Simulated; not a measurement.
# TaN: stress in a strained cell, part 2 of 2

TaN is deformed so: zz strain of -3 %. What stress and forces result, by LAPW, PAW and all-electron datasets made for the crystal?

DFT PBEsol; a database cell (COD). «Crystal datasets» are all-electron PAW datasets made for this crystal. The steps go on from the part before.

## Step 5: Datasets made for this crystal

Contents of input.yaml:

```yaml
crystal:
  lattice:
    - [5.1960008669, 0.0, 0.0]
    - [-2.5980004334, 4.4998687488, 0.0]
    - [0.0, 0.0, 2.82367]
  atoms:
    - { symbol: Ta, position: [0.3333333333, 0.6666666667, 0.5] }
    - { symbol: Ta, position: [0.6666666667, 0.3333333333, 0.5] }
    - { symbol: Ta, position: [0.0, 0.0, 0.0] }
    - { symbol: "N", position: [0.39285, 0.0, 0.0] }
    - { symbol: "N", position: [0.60715, 0.60715, 0.0] }
    - { symbol: "N", position: [0.0, 0.39285, 0.0] }
kpoints:
  mp_grid: { grid: [6, 6, 9] }
scf:
  occupations: { method: fermi_dirac, width: 0.01 }
hamiltonian:
  xc: pbesol
  pseudopotentials: { kind: all_electron, datasets: crystal }
output:
  forces: true
  stress: true
  eigenvalues: true
  efg: { contact_densities: true }
```

Run with:

```bash
$ dft run input.yaml --threads 2 --pin off --max-ram 8192MiB --backend cpu --events-out ev --progress --plain --runs-dir out
```

Log:

```text
hamiltonian.pseudopotentials.datasets: crystal makes datasets for this crystal and solves the spheres of its atoms anew in each pass: cutoff 520.0 eV, the density's 2080.0 eV; for an error of 0.50 meV an atom under PBE, 3.0 meV for the cell; an energy difference from a run of another recipe may be off by several times the error for the cell, under r2SCAN by more, where some 0.1 meV an atom stays at smaller errors; N in spheres of 0.831 Å, 5 of its electrons in bands; Ta in spheres of 1.201 Å, 27 of its electrons in bands
band count auto-derived: 64 (N_el = 96.0; filled up to band 48; 58 by the electrons, moments and atoms)
Ta: output.efg is read without spin–orbit coupling, which moves field gradients at and beside such atoms by some per cent and up to a factor of two; PAW files take it under magnetization.noncollinear and magnetization.spin_orbit
Engine: dft
Pseudopotentials: kind: all_electron
Pseudopotential: Ta, paw, valence charge 27, recommended cutoff 520 eV (normal), Koelling and Harmon's equation, gaussian nucleus
Pseudopotential: N, paw, valence charge 5, recommended cutoff 520 eV (normal), Koelling and Harmon's equation, gaussian nucleus
Functional definition: PBEsol
  exchange = pbesol_x
  correlation = pbesol_c
Crystal: 6 atoms, lattice volume = 66.021 Å³
Basis set: ecut = 520 eV, 1763 PW (Γ), exchange–correlation on 80×80×48 points (8 copies of the dense FFT grid, shifted against one another)
Bands: 64, of which v1, the nominal top of the filled ones, is band 48 counted from 1 (47 counted from 0)
Symmetry: 12 space group operations
Space group: P-62m (ITA 189), of the structure as read, at distance tolerance 4.0e-5 Å
k-points: 35 of 324 (time reversal used)
Non-local potential: Ta, projectors of the file, l = 0: 2, l = 1: 2, l = 2: 1, l = 3: 2
Non-local potential: N, projectors of the file, l = 0: 1, l = 1: 1
PAW form: soft (Blöchl's): semilocal exchange-correlation on the pseudo side does not see the compensation charge
PAW one-centre angular grid: Ta, 590 points (default); XC on its mesh's 1779 points in the sphere
PAW one-centre angular grid: N, 110 points (default); XC on its mesh's 1895 points in the sphere
Initial density: superposition of atomic densities (neutral atoms: chi_scale 0, normalization atom)
Initial wavefunctions: pseudopotential atomic-orbital guess
Functional: x = pbesol(κ = 0.804, μ = 0.12345679012345678), c = pbesol(β = 0.046)
iter 1 solved again at ethr=3.45e-2 eV; its pass at ethr=1.00e-1 eV (dr2=3.31e1 eV) is discarded
SCF iter   1: F=—  HF=-1277800.531475 eV  |F-HF|=—  |Δ(HF+E_count)|=         —  Δρ=2.05e-1  dr2=3.22e1  ethr=3.45e-2  ⟨swp⟩=2.0  Hψ=10580  notcnv=0
preconditioner: auto → Resta (q_TF=auto, 2.904 Å⁻¹)  ε∞=4.4  [insulator: Δε(μ)=0.148 eV  Ē_g=23.439 eV  σ=0.010 eV  W_gap=0.60  n_scr=32 (ndim 8)  ℏωp=43.4 eV  f_vac=0.000  D(μ)=1.92/eV (n_scr^D=8)  ε∞_Penn≈4.4]
iter 2 solved again at ethr=1.37e-3 eV; its pass at ethr=3.36e-2 eV (dr2=1.32e0 eV) is discarded
SCF iter   2: F=—  HF=-1277792.397167 eV  |F-HF|=—  |Δ(HF+E_count)|=    8.13e0  Δρ=5.39e-2  dr2=1.32e0  ethr=1.37e-3  ⟨swp⟩=2.1  Hψ=9812  notcnv=0  defer=1
SCF iter   3: F=—  HF=-1277791.978084 eV  |F-HF|=—  |Δ(HF+E_count)|=   4.19e-1  Δρ=3.04e-2  dr2=3.14e-1  ethr=1.37e-3  ⟨swp⟩=3.0  Hψ=4745  notcnv=0  defer=1
SCF iter   4: F=—  HF=-1277791.922379 eV  |F-HF|=—  |Δ(HF+E_count)|=   5.57e-2  Δρ=1.20e-2  dr2=3.75e-2  ethr=3.27e-4  ⟨swp⟩=3.2  Hψ=5478  notcnv=0  defer=1
SCF iter   5: F=—  HF=-1277791.919180 eV  |F-HF|=—  |Δ(HF+E_count)|=   3.20e-3  Δρ=2.59e-3  dr2=2.17e-3  ethr=3.90e-5  ⟨swp⟩=3.1  Hψ=5286  notcnv=0  defer=1
SCF iter   6: F=—  HF=-1277791.921210 eV  |F-HF|=—  |Δ(HF+E_count)|=   2.03e-3  Δρ=5.08e-4  dr2=1.28e-4  ethr=2.26e-6  ⟨swp⟩=3.1  Hψ=4557  notcnv=0  defer=5
SCF iter   7: F=—  HF=-1277791.921216 eV  |F-HF|=—  |Δ(HF+E_count)|=   5.66e-6  Δρ=1.56e-4  dr2=1.33e-5  ethr=1.34e-7  ⟨swp⟩=2.3  Hψ=4636  notcnv=0  defer=2
SCF iter   8: F=—  HF=-1277791.921205 eV  |F-HF|=—  |Δ(HF+E_count)|=   1.08e-5  Δρ=6.27e-5  dr2=5.34e-6  ethr=1.38e-8  ⟨swp⟩=3.0  Hψ=4028  notcnv=0  defer=1
SCF iter   9: F=—  HF=-1277791.921204 eV  |F-HF|=—  |Δ(HF+E_count)|=   9.34e-7  Δρ=2.05e-5  dr2=3.07e-7  ethr=5.56e-9  ⟨swp⟩=3.0  Hψ=4311  notcnv=0
SCF iter  10: F=-1277791.921204 eV  HF=-1277791.921204 eV  |F-HF|=3.49e-8  |Δ(HF+E_count)|=   1.10e-7  Δρ=7.99e-6  dr2=5.05e-8  ethr=3.20e-10  ⟨swp⟩=3.0  Hψ=4186  notcnv=0
SCF 1 converged in 10 iterations: F = -1277791.921203 eV  dr2 = 5.05e-8
  Residual-converged pass: ⟨swp⟩=3.1  Hψ=4050  notcnv=0  max |occ|·‖R‖ = 6.7e-6 eV (tolerance 6.7e-6 eV)  dr2=5.06e-8  dr2_onsite=3.94e-8  max |Δocc| = 1.2e-10
SCF converged after 10 iterations
Free energy (F): -1277791.921203 eV
Harris-Foulkes:  -1277791.921203 eV  (|F-HF|=3.49e-8)
Internal energy: -1277791.920457 eV  (E = F + TS)
E sigma→0 (E₀):  -1277791.920830 eV
Entropy (-TS):   -0.000746 eV (-0.124 meV/atom)
Past the cutoff: the bands carry plane waves up to 1.75 times it, of which those up to 1.5 times it add -0.000264 eV an atom, each by itself; the spheres take 0.000178 eV an atom off the energy for waves past 1.75 times it
By the cutoff:   a pressure is off by up to 0.007 GPa (1.2 times the spheres' own share and the shells' term, over an atom's volume, and 0.004 GPa: a bound that held against runs at twice the plane waves)
Past the cutoffs: a stress includes 0.0024 GPa for waves and charges beyond them, in addition to the slope of what the spheres take
In the spheres:  the bands' charges fall short by 1.1e-6 e at most (sound up to 1e-3)
Fermi energy:    25.297680 eV
--- Per-component energies (eV) ---
  The terms above E_closure are by the made datasets' own strengths, without shells solved beside the bands.
--- Forces (eV/Å), atoms counted from 1 ---
  atom   1  Ta    -0.00000000    -0.00000000     0.00000000
  atom   2  Ta     0.00000000     0.00000000     0.00000000
  atom   3  Ta     0.00000000    -0.00000000    -0.00000000
  atom   4  N     -0.05998867     0.00000000     0.00000000
  atom   5  N      0.02999433     0.05195171     0.00000000
  atom   6  N      0.02999433    -0.05195171     0.00000000
  max |Σ_I F_I| component: 2.50e-16 eV/Å
--- Stress (GPa, compression-positive) ---
        2.159860       0.000000      -0.000000
       -0.000000       2.159860       0.000000
       -0.000000       0.000000      16.913835
  P = ⅓ Tr σ = 7.0779 GPa (70.779 kbar)
--- PAW observables at the nuclei: V_zz in 10²¹ V/m², potentials from the cell's mean, atoms counted from 1 ---
  atom   1  Ta V_zz =   -21.106123   η = 0.0000   by run symmetry: allowed
            electrostatic potential = -14497.410476 V   contact ρ = 8140156.937864 e/Å³
  atom   2  Ta V_zz =   -21.106123   η = 0.0000   by run symmetry: allowed
            electrostatic potential = -14497.410476 V   contact ρ = 8140156.937864 e/Å³
  atom   3  Ta V_zz =    +7.312683   η = 0.0000   by run symmetry: allowed
            electrostatic potential = -14497.968432 V   contact ρ = 8140217.654465 e/Å³
  atom   4  N  V_zz =    -1.138686   η = 0.0444   by run symmetry: allowed
            electrostatic potential = -528.193560 V   contact ρ = 1404.071745 e/Å³
  atom   5  N  V_zz =    -1.138686   η = 0.0444   by run symmetry: allowed
            electrostatic potential = -528.193560 V   contact ρ = 1404.071745 e/Å³
  atom   6  N  V_zz =    -1.138686   η = 0.0444   by run symmetry: allowed
            electrostatic potential = -528.193560 V   contact ρ = 1404.071745 e/Å³
--- Band table (eV; the first three rows and the last of 35) ---
  k-point 0: bands = ["-43.9005", "-43.8540", "-43.2614", "-10.7964", "-10.7964", "-10.4276", "-10.4276", "-10.1355", "-10.0242", "-9.9560", "-9.9560", "-9.2036", "4.3332", "4.3340", "4.3340", "4.3576", "4.3576", "4.3603", "4.3608", "4.3608", "4.3727", "4.3727", "4.3945", "4.3984", "4.4088", "4.4280", "4.8886", "4.9290", "4.9596", "4.9596", "4.9632", "4.9632", "5.0322", "6.8581", "9.6416", "9.6416", "15.6846", "18.5462", "18.5462", "18.6325", "19.6702", "19.6702", "20.0777", "20.0777", "21.0371", "22.1735", "23.1199", "24.3062", "24.3062", "26.2204", "26.2204", "26.7919", "27.5182", "27.5182", "27.6894", "28.7795", "28.7795", "30.8207"]
  k-point 1: bands = ["-43.8928", "-43.8465", "-43.2547", "-10.7736", "-10.7736", "-10.4046", "-10.4046", "-10.2761", "-10.1510", "-9.9523", "-9.9523", "-9.3123", "4.3360", "4.3360", "4.3375", "4.3581", "4.3581", "4.3609", "4.3649", "4.3649", "4.3707", "4.3707", "4.3948", "4.3986", "4.4004", "4.4199", "4.8912", "4.9293", "4.9584", "4.9584", "4.9671", "4.9671", "5.0241", "7.1137", "9.5765", "9.5765", "16.1462", "18.3682", "18.3682", "18.8751", "19.4214", "19.4214", "20.0543", "20.0543", "20.4529", "22.4906", "23.8012", "23.8868", "23.8868", "26.7243", "26.7243", "27.0351", "27.5332", "27.5332", "27.9276", "28.8221", "28.8221", "30.6791"]
  k-point 2: bands = ["-43.8732", "-43.8275", "-43.2377", "-10.7152", "-10.7152", "-10.6186", "-10.4621", "-10.3437", "-10.3437", "-9.9453", "-9.9453", "-9.5804", "4.3329", "4.3329", "4.3456", "4.3621", "4.3621", "4.3624", "4.3687", "4.3687", "4.3786", "4.3786", "4.3801", "4.3954", "4.3990", "4.4010", "4.8961", "4.9300", "4.9554", "4.9554", "4.9772", "4.9772", "5.0052", "7.7924", "9.3997", "9.3997", "17.3616", "17.8243", "17.8243", "18.6214", "19.1735", "19.1735", "19.8021", "19.8021", "19.9554", "23.4559", "23.4559", "23.8663", "25.2598", "26.7558", "26.7558", "27.6277", "27.6277", "27.7466", "28.5536", "29.3235", "29.3235", "30.4483"]
  k-point 34: bands = ["-43.8139", "-43.8139", "-43.2056", "-11.1305", "-11.1305", "-10.6739", "-10.4100", "-10.4100", "-10.1605", "-10.0305", "-9.9344", "-9.9344", "4.3049", "4.3276", "4.3276", "4.3621", "4.3657", "4.3657", "4.3763", "4.3763", "4.3803", "4.3803", "4.3938", "4.4030", "4.4030", "4.4073", "4.8983", "4.9309", "4.9492", "4.9492", "4.9745", "4.9959", "4.9959", "8.7128", "9.4344", "9.4344", "16.9575", "16.9575", "17.8652", "17.9520", "17.9520", "18.4028", "18.6748", "21.0927", "21.0927", "22.7737", "22.7737", "23.7439", "27.6521", "27.6521", "27.8388", "28.1971", "28.1971", "29.1898", "29.6882", "29.6882", "31.1503", "31.6514"]
```

Run time: 62 s. Hardware: 2 threads of Arm Neoverse V2, shared host; peak memory 1.4 GiB.

Result: pressure 7.08 GPa; no gap; largest force 0.060 eV/Å; Vzz Ta1 -21.11 (η = 0.00), Ta3 7.31 (η = 0.00), N4 -1.14 (η = 0.04) (10²¹ V/m²).

## Step 6: Side by side

Stress (GPa, compression positive):

| method | xx | yy | zz | yz | xz | xy |
| --- | --- | --- | --- | --- | --- | --- |
| LAPW | 2.16 | 2.16 | 16.92 | 0.00 | 0.00 | 0.00 |
| PAW | 2.29 | 2.29 | 17.05 | 0.00 | 0.00 | 0.00 |
| crystal datasets | 2.16 | 2.16 | 16.91 | 0.00 | 0.00 | 0.00 |

Forces (eV/Å):

| atom | LAPW x | LAPW y | LAPW z | PAW x | PAW y | PAW z | crystal datasets x | crystal datasets y | crystal datasets z |
| --- | --- | --- | --- | --- | --- | --- | --- | --- | --- |
| Ta1 | 0.000 | 0.000 | 0.000 | 0.000 | 0.000 | 0.000 | 0.000 | 0.000 | 0.000 |
| Ta2 | 0.000 | 0.000 | 0.000 | 0.000 | 0.000 | 0.000 | 0.000 | 0.000 | 0.000 |
| Ta3 | 0.000 | 0.000 | 0.000 | 0.000 | 0.000 | 0.000 | 0.000 | 0.000 | 0.000 |
| N4 | -0.060 | 0.000 | 0.000 | -0.047 | 0.000 | 0.000 | -0.060 | 0.000 | 0.000 |
| N5 | 0.030 | 0.052 | 0.000 | 0.024 | 0.041 | 0.000 | 0.030 | 0.052 | 0.000 |
| N6 | 0.030 | -0.052 | 0.000 | 0.024 | -0.041 | 0.000 | 0.030 | -0.052 | 0.000 |

```
          method  pressure (GPa)  largest force (eV/Å)  Vzz Ta1 (10²¹ V/m²)  Vzz Ta3 (10²¹ V/m²)  Vzz N4 (10²¹ V/m²)  SCF cycles, all passes
            LAPW            7.08                 0.060                    –                    –                   –                      11
             PAW            7.21                 0.047               -23.04                10.32               -1.17                       6
crystal datasets            7.08                 0.060               -21.11                 7.31               -1.14                      10
```

## Step 7: What came out

This closing draws on all 2 parts.

```
                                 quantity                                           value
                                 pressure  LAPW 7.08, PAW 7.21, crystal datasets 7.08 GPa
largest shear or deviatoric stress (LAPW)                                        9.84 GPa
```

**Reading.** The largest part of the stress beyond the pressure is 9.84 GPa in size, in the zz component; the atoms are carried along and not relaxed. No run of the undeformed cell stands beside it, so the pressure holds what the given cell had before the change. PAW: stress within 0.13 GPa of LAPW, forces within 13 meV/Å. Crystal datasets: stress within 0.01 GPa of LAPW, forces within 1 meV/Å. Spin-orbit coupling is left out, though the cell holds Ta; in elements this heavy it can shift bands and gaps by tenths of an eV.
